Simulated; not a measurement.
# GdOF (R-3m): a vacancy on Gd and three F vacancies, part 2 of 3

Aim: put a vacancy on Gd and three F vacancies into a supercell of GdOF (R-3m) with 24 atoms, relax the atoms and find what it costs and how the neighbours respond.

DFT PBEsol+U (U_eff = 6 eV on Gd 4f), scalar-relativistic, plane waves, PAW. Earlier steps stand in the parts before.

**3. The perfect crystal in the supercell of 24 atoms**

The input, input.yaml:

```yaml
crystal:
  lattice:
    - [3.8450548756, -6.6598304024, 0.0]
    - [7.6901097512, 0.0, 0.0]
    - [3.8450548756, -2.2199434675, 6.401980317]
  atoms:
    - { symbol: F, position: [0.1299644973, 0.6299644973, 0.1101065081] }
    - { symbol: F, position: [0.6299644973, 0.6299644973, 0.1101065081] }
    - { symbol: F, position: [0.1299644973, 0.1299644973, 0.1101065081] }
    - { symbol: F, position: [0.6299644973, 0.1299644973, 0.1101065081] }
    - { symbol: F, position: [0.8700355027, 0.3700355027, 0.8898934919] }
    - { symbol: F, position: [0.3700355027, 0.3700355027, 0.8898934919] }
    - { symbol: F, position: [0.8700355027, 0.8700355027, 0.8898934919] }
    - { symbol: F, position: [0.3700355027, 0.8700355027, 0.8898934919] }
    - { symbol: Gd, position: [0.2587449568, 0.7587449568, 0.7237651295], spin: 7.54 }
    - { symbol: Gd, position: [0.7587449568, 0.7587449568, 0.7237651295], spin: 7.54 }
    - { symbol: Gd, position: [0.2587449568, 0.2587449568, 0.7237651295], spin: 7.54 }
    - { symbol: Gd, position: [0.7587449568, 0.2587449568, 0.7237651295], spin: 7.54 }
    - { symbol: Gd, position: [0.7412550432, 0.2412550432, 0.2762348705], spin: 7.54 }
    - { symbol: Gd, position: [0.2412550432, 0.2412550432, 0.2762348705], spin: 7.54 }
    - { symbol: Gd, position: [0.7412550432, 0.7412550432, 0.2762348705], spin: 7.54 }
    - { symbol: Gd, position: [0.2412550432, 0.7412550432, 0.2762348705], spin: 7.54 }
    - { symbol: O, position: [0.378077077, 0.878077077, 0.3657687691] }
    - { symbol: O, position: [0.878077077, 0.878077077, 0.3657687691] }
    - { symbol: O, position: [0.378077077, 0.378077077, 0.3657687691] }
    - { symbol: O, position: [0.878077077, 0.378077077, 0.3657687691] }
    - { symbol: O, position: [0.621922923, 0.121922923, 0.6342312309] }
    - { symbol: O, position: [0.121922923, 0.121922923, 0.6342312309] }
    - { symbol: O, position: [0.621922923, 0.621922923, 0.6342312309] }
    - { symbol: O, position: [0.121922923, 0.621922923, 0.6342312309] }
basis:
  ecutwfc: 420
  xc_grid: 2
kpoints:
  mp_grid: { grid: [2, 2, 2], shift: [0.0, 0.0, 0.0] }
hamiltonian:
  xc: pbesol
  hubbard: { sites: [{ species: Gd, l: f, u_eff: 6.0 }] }
scf:
  occupations: { method: gaussian, width: 0.02 }
  lower_state_search: "off"
output:
  forces: true
  stress: true
  eigenvalues: true
  populations: true
  write_density: true
  write_potential: true
  elf: true
  volumetric_format: npy
magnetization:
  spin_polarized: true
```

Started as:

```console
> dft run input.yaml --threads 8 --pin off --max-ram 14336MiB --backend cpu --events-out ev --progress --plain --runs-dir out
```

What it wrote:

```text
Warning: RAYON_NUM_THREADS=8 ignored (pool sized by the plan → 8); use --threads N
F: projections on atomic orbitals take those of the free atom [He] 2s2 2p5, of charge +0.00 (hamiltonian.pseudopotentials.projection_atoms); the dataset's partial waves leave at most 1.6e-8 of an orbital's norm unspanned inside its sphere
Gd: projections on atomic orbitals take those of the free atom [Kr 4d10] 4f7 5s2 5p6 5d1 6s2, of charge +0.00 (hamiltonian.pseudopotentials.projection_atoms); the dataset's partial waves leave at most 2.5e-4 of an orbital's norm unspanned inside its sphere
O: projections on atomic orbitals take those of the free atom [He] 2s2 2p4, of charge +0.00 (hamiltonian.pseudopotentials.projection_atoms); the dataset's partial waves leave at most 1.9e-8 of an orbital's norm unspanned inside its sphere
Engine: dft, x86_64-unknown-linux-gnu
Pseudopotentials: kind: paw
Pseudopotential: F, paw, valence charge 7, recommended cutoff 420 eV (normal), F.paw
Pseudopotential: Gd, paw, valence charge 18, recommended cutoff 420 eV (normal), Gd.paw
Pseudopotential: O, paw, valence charge 6, recommended cutoff 420 eV (normal), O.paw
Functional definition: PBEsol
  exchange = pbesol_x
  correlation = pbesol_c
Crystal: 24 atoms, lattice volume = 327.876 Å³
Basis set: ecut = 420 eV, 6369 PW (Γ), exchange–correlation on 108×108×108 points (8 copies of the dense FFT grid, shifted against one another)
Bands: 185, of which v1, the nominal top of the filled ones, is band 124 counted from 1 (123 counted from 0)
Symmetry: 48 space group operations
Space group: R-3m (ITA 166), of the structure as read, at distance tolerance 6.9e-5 Å
Magnetic group: BNS 166.97 (UNI 1327), of the structure as read, at distance tolerance 6.9e-5 Å
k-points: 4 of 8
Non-local potential: F, projectors of the file, l = 0: 2, l = 1: 2, l = 2: 1
Non-local potential: Gd, projectors of the file, l = 0: 3, l = 1: 2, l = 2: 2, l = 3: 3
Non-local potential: O, projectors of the file, l = 0: 2, l = 1: 2, l = 2: 1
PAW form: soft (Blöchl's): semilocal exchange-correlation on the pseudo side does not see the compensation charge
PAW frozen core: F, regenerated for the run's functional, and the local potential with it (the file was generated under x = pbe(κ = 0.804, μ = 0.2195149727645171), c = pbe(β = 0.06672455060314922))
PAW frozen core: Gd, regenerated for the run's functional, and the local potential with it (the file was generated under x = pbe(κ = 0.804, μ = 0.2195149727645171), c = pbe(β = 0.06672455060314922))
PAW frozen core: O, regenerated for the run's functional, and the local potential with it (the file was generated under x = pbe(κ = 0.804, μ = 0.2195149727645171), c = pbe(β = 0.06672455060314922))
PAW one-centre angular grid: F, 110 points (default); XC on 64 Gauss nodes
PAW one-centre angular grid: Gd, 590 points (default); XC on 64 Gauss nodes
PAW one-centre angular grid: O, 110 points (default); XC on 64 Gauss nodes
Initial density: superposition of atomic densities (chi_scale 0.1, normalization cell, long waves kept (reshape's long-wave potential 0.38 eV rms))
Starting moments: Σ|m| = 60.32 μB on 8 of 24 sites
Initial wavefunctions: pseudopotential atomic-orbital guess
Functional: x = pbesol(κ = 0.804, μ = 0.12345679012345678), c = pbesol(β = 0.046)
SCF iter   1: F=—  HF=-84827.658107 eV  |F-HF|=—  |Δ(HF+E_count)|=         —  Δρ=4.41e-1 (↑3.48e-1 ↓4.41e-1)  dr2=2.67e3  dr2_m=3.37e1  M=31.665 μB ∫|m|=32.348 μB  β_m=0.30  ethr=3.10e-3  ⟨swp⟩=5.1  Hψ=4983  notcnv=0  defer=47
preconditioner: auto → Kerker (q_TF=auto, 2.604 Å⁻¹)  [metal: Δε(μ)=0.005 eV  Ē_g=13.833 eV  σ=0.020 eV  W_gap=0.13  n_scr=112 (ndim 8)  ℏωp=31.2 eV  f_vac=0.002  D(μ)=212.38/eV (n_scr^D=6988)]
spin=Collinear: Kerker preconditioning applied to the charge; magnetization (m = ρ↑ − ρ↓) channel mixes plain (no charge-response kernel on spin).
SCF iter   2: F=—  HF=-84850.847873 eV  |F-HF|=—  |Δ(HF+E_count)|=    2.32e1  Δρ=3.21e-1 (↑1.08e-1 ↓3.21e-1)  dr2=2.42e2  dr2_m=9.93e1  M=56.000 μB ∫|m|=56.435 μB  β_m=1.00  ethr=3.10e-3  ⟨swp⟩=8.6  Hψ=6344  notcnv=0  defer=256
preconditioner: auto → Resta (q_TF=auto, 2.604 Å⁻¹)  ε∞=4.4  [insulator: Δε(μ)=0.463 eV  Ē_g=17.015 eV  σ=0.020 eV  W_gap=1.00  n_scr=112 (ndim 8)  ℏωp=31.2 eV  f_vac=0.000  D(μ)=0.00/eV (n_scr^D=0)  ε∞_Penn≈4.4]
spin=Collinear: Resta preconditioning applied to the charge; magnetization (m = ρ↑ − ρ↓) channel mixes plain (no charge-response kernel on spin).
SCF iter   3: F=—  HF=-84736.158642 eV  |F-HF|=—  |Δ(HF+E_count)|=    1.15e2  Δρ=1.16e-1 (↑5.38e-2 ↓1.16e-1)  dr2=4.14e1  dr2_m=1.01e1  M=56.000 μB ∫|m|=57.243 μB  β_m=1.00  ethr=3.10e-3  ⟨swp⟩=7.2  Hψ=5969  notcnv=0  defer=225
SCF iter   4: F=—  HF=-84733.102993 eV  |F-HF|=—  |Δ(HF+E_count)|=    3.06e0  Δρ=3.58e-2 (↑2.28e-2 ↓3.58e-2)  dr2=7.04e0  dr2_m=3.31e-1  M=56.000 μB ∫|m|=56.854 μB  β_m=0.30  ethr=3.10e-3  ⟨swp⟩=4.8  Hψ=4329  notcnv=0  defer=229
Mixer restart at iter 4: flushing history
spin-set hold released at iteration 4 (site moments contracting): the magnetisation degrees of freedom join the quasi-Newton model from the next iteration; the mixer history was flushed
SCF iter   5: F=—  HF=-84747.943062 eV  |F-HF|=—  |Δ(HF+E_count)|=    1.48e1  Δρ=2.33e-2 (↑1.46e-2 ↓2.33e-2)  dr2=3.18e0  dr2_m=1.66e-1  M=56.000 μB ∫|m|=56.774 μB  β_m=0.65  ethr=2.84e-3  ⟨swp⟩=3.0  Hψ=2854  notcnv=0  defer=229
SCF iter   6: F=—  HF=-84762.667182 eV  |F-HF|=—  |Δ(HF+E_count)|=    1.47e1  Δρ=1.47e-2 (↑1.47e-2 ↓9.23e-3)  dr2=1.22e0  dr2_m=5.82e-2  M=56.000 μB ∫|m|=56.626 μB  β_m=0.55  ethr=1.28e-3  ⟨swp⟩=6.8  Hψ=5302  notcnv=0  defer=228
SCF iter   7: F=—  HF=-84762.062937 eV  |F-HF|=—  |Δ(HF+E_count)|=   6.04e-1  Δρ=3.53e-3 (↑3.53e-3 ↓2.44e-3)  dr2=1.04e-1  dr2_m=3.78e-3  M=56.000 μB ∫|m|=56.639 μB  β_m=0.77  ethr=4.93e-4  ⟨swp⟩=5.5  Hψ=4391  notcnv=0  defer=225
SCF iter   8: F=—  HF=-84762.069635 eV  |F-HF|=—  |Δ(HF+E_count)|=   6.70e-3  Δρ=1.16e-3 (↑1.16e-3 ↓9.86e-4)  dr2=2.44e-2  dr2_m=1.04e-4  M=56.000 μB ∫|m|=56.619 μB  β_m=0.82  ethr=4.21e-5  ⟨swp⟩=5.5  Hψ=3492  notcnv=0  defer=220
SCF iter   9: F=—  HF=-84762.076045 eV  |F-HF|=—  |Δ(HF+E_count)|=   6.41e-3  Δρ=9.43e-4 (↑9.12e-4 ↓9.43e-4)  dr2=9.37e-3  dr2_m=9.70e-6  M=56.000 μB ∫|m|=56.618 μB  β_m=0.75  ethr=9.86e-6  ⟨swp⟩=4.0  Hψ=2623  notcnv=0  defer=220
SCF iter  10: F=—  HF=-84762.076521 eV  |F-HF|=—  |Δ(HF+E_count)|=   4.75e-4  Δρ=2.40e-4 (↑2.40e-4 ↓2.29e-4)  dr2=1.19e-3  dr2_m=1.60e-6  M=56.000 μB ∫|m|=56.613 μB  β_m=0.87  ethr=3.78e-6  ⟨swp⟩=2.8  Hψ=2277  notcnv=0  defer=220
SCF iter  11: F=—  HF=-84762.077672 eV  |F-HF|=—  |Δ(HF+E_count)|=   1.15e-3  Δρ=1.18e-4 (↑1.18e-4 ↓1.09e-4)  dr2=1.52e-4  dr2_m=9.25e-7  M=56.000 μB ∫|m|=56.612 μB  β_m=0.78  ethr=4.80e-7  ⟨swp⟩=2.6  Hψ=2308  notcnv=0  defer=220
SCF iter  12: F=—  HF=-84762.077740 eV  |F-HF|=—  |Δ(HF+E_count)|=   6.82e-5  Δρ=3.58e-5 (↑3.52e-5 ↓3.58e-5)  dr2=1.28e-5  dr2_m=5.97e-8  M=56.000 μB ∫|m|=56.612 μB  β_m=0.85  ethr=6.13e-8  ⟨swp⟩=2.1  Hψ=2259  notcnv=0  defer=220
SCF iter  13: F=—  HF=-84762.077561 eV  |F-HF|=—  |Δ(HF+E_count)|=   1.79e-4  Δρ=9.13e-6 (↑7.99e-6 ↓9.13e-6)  dr2=1.29e-6  dr2_m=1.73e-8  M=56.000 μB ∫|m|=56.612 μB  β_m=0.93  ethr=5.17e-9  ⟨swp⟩=2.0  Hψ=2371  notcnv=0  defer=220
SCF iter  14: F=—  HF=-84762.077564 eV  |F-HF|=—  |Δ(HF+E_count)|=   2.99e-6  Δρ=2.27e-6 (↑2.27e-6 ↓2.21e-6)  dr2=8.48e-8  dr2_m=3.47e-10  M=56.000 μB ∫|m|=56.612 μB  β_m=0.96  ethr=4.03e-11  ⟨swp⟩=17.0  Hψ=14178  notcnv=0
SCF iter  15: F=-84762.077564 eV  HF=-84762.077564 eV  |F-HF|=1.81e-8  |Δ(HF+E_count)|=   1.28e-7  Δρ=1.61e-6 (↑1.61e-6 ↓1.39e-6)  dr2=1.93e-8  dr2_m=2.38e-10  M=56.000 μB ∫|m|=56.612 μB  ethr=3.42e-11  ⟨swp⟩=9.6  Hψ=9323  notcnv=0
SCF 1 converged in 15 iterations: F = -84762.077564 eV  dr2 = 1.93e-8
SCF converged after 15 iterations
Magnetization: 56.0000 μB (152.0000 up, 96.0000 down)
Absolute magnetization: 56.6126 μB (∫|ρ↑−ρ↓|, with the PAW one-centre terms)
Spin contamination: 0.0541 ħ² per cell (⟨S²⟩ above its minimum at these occupations)
Per-site moments (μB) at R_I (Å): [(-0.00066464746463265, 1.0153944253885627), (-0.0006646474646325843, 1.0153944253885627), (-0.0006646474646329452, 1.0153944253885625), (-0.0006646474646329469, 1.0153944253885625), (-0.0006646474646325039, 1.0153944253885627), (-0.0006646474646331803, 1.0153944253885625), (-0.0006646474646331333, 1.0153944253885625), (-0.0006646474646331761, 1.0153944253885625), (6.851100104487098, 0.9454028317958559), (6.851100104487097, 0.9454028317958559), (6.851100104487098, 0.9454028317958559), (6.851100104487097, 0.9454028317958559), (6.8511001044871, 0.9454028317958559), (6.851100104487102, 0.9454028317958557), (6.851100104487099, 0.9454028317958559), (6.8511001044871005, 0.9454028317958557), (-0.02980784080345897, 0.9454028317958559), (-0.029807840803458944, 0.9454028317958559), (-0.029807840803458534, 0.9454028317958559), (-0.029807840803459218, 0.9454028317958559), (-0.02980784080345797, 0.9454028317958559), (-0.02980784080345788, 0.9454028317958557), (-0.029807840803458555, 0.9454028317958559), (-0.029807840803458097, 0.9454028317958557)]
Free energy (F): -84762.077564 eV
Harris-Foulkes:  -84762.077564 eV  (|F-HF|=1.81e-8)
Internal energy: -84762.077564 eV  (E = F + TS)
E sigma→0 (E₀):  -84762.077564 eV
Fermi energy:    12.439521 eV
--- Per-component energies (eV) ---
  E_band       = -158.603780
  E_kinetic    = 6299.736467
  E_local      = -21866.226756  (includes V_loc(G=0)·N_el)
  E_nonlocal   = 3293.534396
  E_hartree    = 8766.067086
  E_xc         = -3085.315148
  E_vxc        = -3604.922760  (∫ρ·V_xc dr)
  E_hubbard    = 1.235550  (on-site DFT+U / exact-exchange correction)
  E_vhub       = -166.610499  (the Hubbard potential's part of the band-sum identity)
  E_paw        = -53534.712975  (= ΣΔE_a)
  E_vpaw       = -1646.285655  (= ΣTr[D̂ρ^β])
  E_aug_tail   = 0.035830  (compensation charges beyond the density's cutoff)
  E_ewald      = -24642.343226
  E_core_change = 5.911211  (= ΣΔE_core)
  E_smearing   = -0.000000  (= −TS)
  E_closure    = 0.000000  (closes the sum)
  Σ components = -84762.077564   (vs F -84762.077564, Δ=0.00e0)
--- Forces (eV/Å), atoms counted from 1 ---
  atom   1  F      0.00000000    -0.00000000     0.00018949
  atom   2  F      0.00000000    -0.00000000     0.00018949
  atom   3  F      0.00000000    -0.00000000     0.00018949
  atom   4  F      0.00000000    -0.00000000     0.00018949
  atom   5  F     -0.00000000     0.00000000    -0.00018949
  atom   6  F     -0.00000000     0.00000000    -0.00018949
  atom   7  F      0.00000000     0.00000000    -0.00018949
  atom   8  F     -0.00000000     0.00000000    -0.00018949
  atom   9  Gd     0.00000000    -0.00000000     0.00032228
  atom  10  Gd     0.00000000    -0.00000000     0.00032228
  atom  11  Gd     0.00000000    -0.00000000     0.00032228
  atom  12  Gd     0.00000000    -0.00000000     0.00032228
  atom  13  Gd    -0.00000000     0.00000000    -0.00032228
  atom  14  Gd    -0.00000000     0.00000000    -0.00032228
  atom  15  Gd    -0.00000000     0.00000000    -0.00032228
  atom  16  Gd    -0.00000000     0.00000000    -0.00032228
  atom  17  O      0.00000000     0.00000000    -0.00052584
  atom  18  O      0.00000000     0.00000000    -0.00052584
  atom  19  O      0.00000000     0.00000000    -0.00052584
  atom  20  O      0.00000000     0.00000000    -0.00052584
  atom  21  O     -0.00000000    -0.00000000     0.00052584
  atom  22  O      0.00000000    -0.00000000     0.00052584
  atom  23  O     -0.00000000    -0.00000000     0.00052584
  atom  24  O     -0.00000000    -0.00000000     0.00052584
  max |Σ_I F_I| component: 1.43e-17 eV/Å
--- Stress (GPa, compression-positive) ---
       -0.012731      -0.000000       0.000000
       -0.000000      -0.012731      -0.000000
        0.000000      -0.000000      -0.006445
  P = ⅓ Tr σ = -0.0106 GPa (-0.106 kbar)
--- Band table (eV; the first three rows and the last of 8) ---
  k-point 0 ↑: bands = ["-32.2718", "-32.2283", "-32.2283", "-32.2283", "-32.2235", "-32.2123", "-32.2123", "-32.2123", "-12.5315", "-12.4490", "-12.4490", "-12.4490", "-12.1873", "-12.1873", "-12.1873", "-11.5845", "-9.9656", "-9.9656", "-9.9656", "-9.9110", "-9.9110", "-9.9110", "-9.8735", "-9.7470", "-9.7470", "-9.7470", "-9.7210", "-9.7210", "-9.7210", "-9.6110", "-9.6110", "-9.5966", "-9.5966", "-9.5966", "-9.5907", "-9.5907", "-9.5907", "-9.5096", "-9.5096", "-9.5061", "-5.3195", "-4.9741", "-4.5430", "-4.5430", "-4.5430", "-4.4546", "-4.4546", "-4.4546", "4.8459", "4.8896", "4.8896", "4.8896", "4.9517", "4.9517", "4.9872", "4.9872", "4.9872", "5.0050", "5.0050", "5.0050", "5.0121", "5.0121", "5.0211", "5.0223", "5.0223", "5.0223", "5.0308", "5.0308", "5.0308", "5.0327", "5.0327", "5.0327", "5.1134", "5.1134", "5.1134", "5.1361", "5.1361", "5.1361", "5.1648", "5.1648", "5.1648", "5.1697", "5.1804", "5.1804", "5.1804", "5.1857", "5.1857", "5.1857", "5.1915", "5.1915", "5.1926", "5.1926", "5.1926", "5.2050", "5.2050", "5.2191", "5.2191", "5.2191", "5.2307", "5.2346", "5.2365", "5.2365", "5.2365", "5.3122", "5.3174", "5.3174", "5.3174", "5.6886", "5.6886", "5.7669", "5.9313", "5.9313", "5.9313", "6.0274", "6.0274", "6.0274", "6.4452", "6.4452", "6.6682", "6.7366", "6.7366", "6.7366", "6.9502", "6.9502", "6.9502", "7.2187", "7.2187", "7.2187", "8.3136", "8.3136", "8.3136", "8.4281", "8.4642", "8.4642", "8.4642", "8.6114", "8.6114", "8.6745", "8.6745", "8.6745", "9.1213", "9.1213", "9.5953", "9.5953", "9.5953", "9.6039", "9.6039", "9.6039", "9.7597", "9.7597", "9.7597", "9.9447", "15.0653", "15.1473", "15.1473", "15.1473", "15.8850", "15.8850", "16.2977", "16.2977", "16.2977", "16.4900", "16.4900", "16.4900", "16.5577", "16.5577", "16.9827", "16.9827", "16.9827", "17.4698", "17.4698", "17.4698", "17.4824", "17.5035", "17.5035", "17.5035", "17.6029", "18.4469", "18.4469", "18.4469", "19.1351", "19.1351", "19.1351", "19.3316", "19.3316"]
[... 3 lines left out ...]
Occupation matrices written to <dir>
--- Löwdin populations: 24 sites ---
  site symbol       q [e]    m [muB]
     0      F      7.4283     0.0025
     1      F      7.4283     0.0025
     2      F      7.4283     0.0025
     3      F      7.4283     0.0025
     4      F      7.4283     0.0025
     5      F      7.4283     0.0025
     6      F      7.4283     0.0025
     7      F      7.4283     0.0025
     8     Gd     16.9030     7.0162
     9     Gd     16.9030     7.0162
    10     Gd     16.9030     7.0162
    11     Gd     16.9030     7.0162
    12     Gd     16.9030     7.0162
    13     Gd     16.9030     7.0162
    14     Gd     16.9030     7.0162
    15     Gd     16.9030     7.0162
    16      O      6.6068    -0.0229
    17      O      6.6068    -0.0229
    18      O      6.6068    -0.0229
    19      O      6.6068    -0.0229
    20      O      6.6068    -0.0229
    21      O      6.6068    -0.0229
    22      O      6.6068    -0.0229
    23      O      6.6068    -0.0229
  spilling = 0.001996 (of n_electrons = 248.000000)
```

Wall time 7.2 s (8 threads of Intel Xeon 6975P-C (Granite Rapids), shared host); peak memory 2.2 GiB.

Read off: volume 13.662 Å³/atom, pressure -0.01 GPa, mesh gap 4.99 eV, spin moments in the atoms' spheres Gd 6.85 μB.

**4. Charge 0, atoms relaxed**

The input, input.yaml:

```yaml
crystal:
  lattice:
    - [3.8450548756, -6.6598304024, 0.0]
    - [7.6901097512, 0.0, 0.0]
    - [3.8450548756, -2.2199434675, 6.401980317]
  atoms:
    - { symbol: F, position: [0.1217600181, 0.6274345481, 0.1098595089] }
    - { symbol: F, position: [0.6299644973, 0.6299644973, 0.1101065081] }
    - { symbol: F, position: [0.1299644973, 0.1299644973, 0.1101065081] }
    - { symbol: F, position: [0.6299644973, 0.1299644973, 0.1101065081] }
    - { symbol: F, position: [0.8700355027, 0.3700355027, 0.8898934919] }
    - { symbol: Gd, position: [0.7587449568, 0.7587449568, 0.7237651295], spin: 7.54 }
    - { symbol: Gd, position: [0.2587449568, 0.2587449568, 0.7237651295], spin: 7.54 }
    - { symbol: Gd, position: [0.7587449568, 0.2587449568, 0.7237651295], spin: 7.54 }
    - { symbol: Gd, position: [0.7412550432, 0.2412550432, 0.2762348705], spin: 7.54 }
    - { symbol: Gd, position: [0.2412550432, 0.2412550432, 0.2762348705], spin: 7.54 }
    - { symbol: Gd, position: [0.7412550432, 0.7412550432, 0.2762348705], spin: 7.54 }
    - { symbol: Gd, position: [0.2412550432, 0.7412550432, 0.2762348705], spin: 7.54 }
    - { symbol: O, position: [0.3804856011, 0.8724724317, 0.3734325426] }
    - { symbol: O, position: [0.878077077, 0.878077077, 0.3657687691] }
    - { symbol: O, position: [0.378077077, 0.378077077, 0.3657687691] }
    - { symbol: O, position: [0.878077077, 0.378077077, 0.3657687691] }
    - { symbol: O, position: [0.621922923, 0.121922923, 0.6342312309] }
    - { symbol: O, position: [0.1238031026, 0.1219812797, 0.6370472172] }
    - { symbol: O, position: [0.6174686442, 0.6193528439, 0.6368704403] }
    - { symbol: O, position: [0.1268653635, 0.6179930848, 0.633727246] }
  host:
    lattice:
      - [1.9225274378, 1.1099717337, 6.401980317]
      - [-1.9225274378, 1.1099717337, 6.401980317]
      - [0.0, -2.2199434675, 6.401980317]
    atoms:
      - { symbol: F, position: [0.3700355027, 0.3700355027, 0.3700355027] }
      - { symbol: F, position: [0.6299644973, 0.6299644973, 0.6299644973] }
      - { symbol: Gd, position: [0.2412550432, 0.2412550432, 0.2412550432] }
      - { symbol: Gd, position: [0.7587449568, 0.7587449568, 0.7587449568] }
      - { symbol: O, position: [0.121922923, 0.121922923, 0.121922923] }
      - { symbol: O, position: [0.878077077, 0.878077077, 0.878077077] }
basis:
  ecutwfc: 420
  xc_grid: 2
kpoints:
  mp_grid: { grid: [2, 2, 2], shift: [0.0, 0.0, 0.0] }
hamiltonian:
  xc: pbesol
  hubbard: { sites: [{ species: Gd, l: f, u_eff: 6.0 }] }
scf:
  occupations: { method: gaussian, width: 0.02 }
  lower_state_search: "off"
output:
  forces: true
  stress: false
  eigenvalues: true
  populations: true
  charged_corrections: { defect_position: [0.25874496, 0.75874496, 0.72376513] }
  write_density: true
  write_potential: true
  elf: true
  volumetric_format: npy
magnetization:
  spin_polarized: true
relax:
  adjacent_minimum: "off"
  f_tol: 0.03
  max_steps: 40
```

Started as:

```console
> dft run input.yaml --threads 8 --pin off --max-ram 14336MiB --backend cpu --events-out ev --progress --plain --runs-dir out
```

What it wrote (excerpt; [...] marks lines left out):

```text
Warning: RAYON_NUM_THREADS=8 ignored (pool sized by the plan → 8); use --threads N
F: projections on atomic orbitals take those of the free atom [He] 2s2 2p5, of charge +0.00 (hamiltonian.pseudopotentials.projection_atoms); the dataset's partial waves leave at most 1.6e-8 of an orbital's norm unspanned inside its sphere
[...]
relax step   6: F+E_penalty+E_count = -73120.88075220 eV  Δ(F+E_penalty+E_count) = -1.280e-3 eV  max|allowed force component| = 8.878e-3 eV/Å  Δτ_max = 0.0094 Å  (5 SCF iters, dr2 threshold 1.49e-6 eV, accepted)
[...]
SCF iter   1: F=—  HF=-73120.880752 eV  |F-HF|=—  |Δ(HF+E_count)|=         —  Δρ=1.05e-5 (↑1.05e-5 ↓1.02e-5)  dr2=1.15e-6  dr2_m=7.44e-8  M=49.000 μB ∫|m|=49.712 μB  β_m=0.30  ethr=5.50e-10  ⟨swp⟩=1.0  Hψ=5952  notcnv=0
[...]
spin=Collinear: Resta preconditioning applied to the charge; magnetization (m = ρ↑ − ρ↓) channel mixes plain (no charge-response kernel on spin).
```

(Part 2 of 3 ends here.)
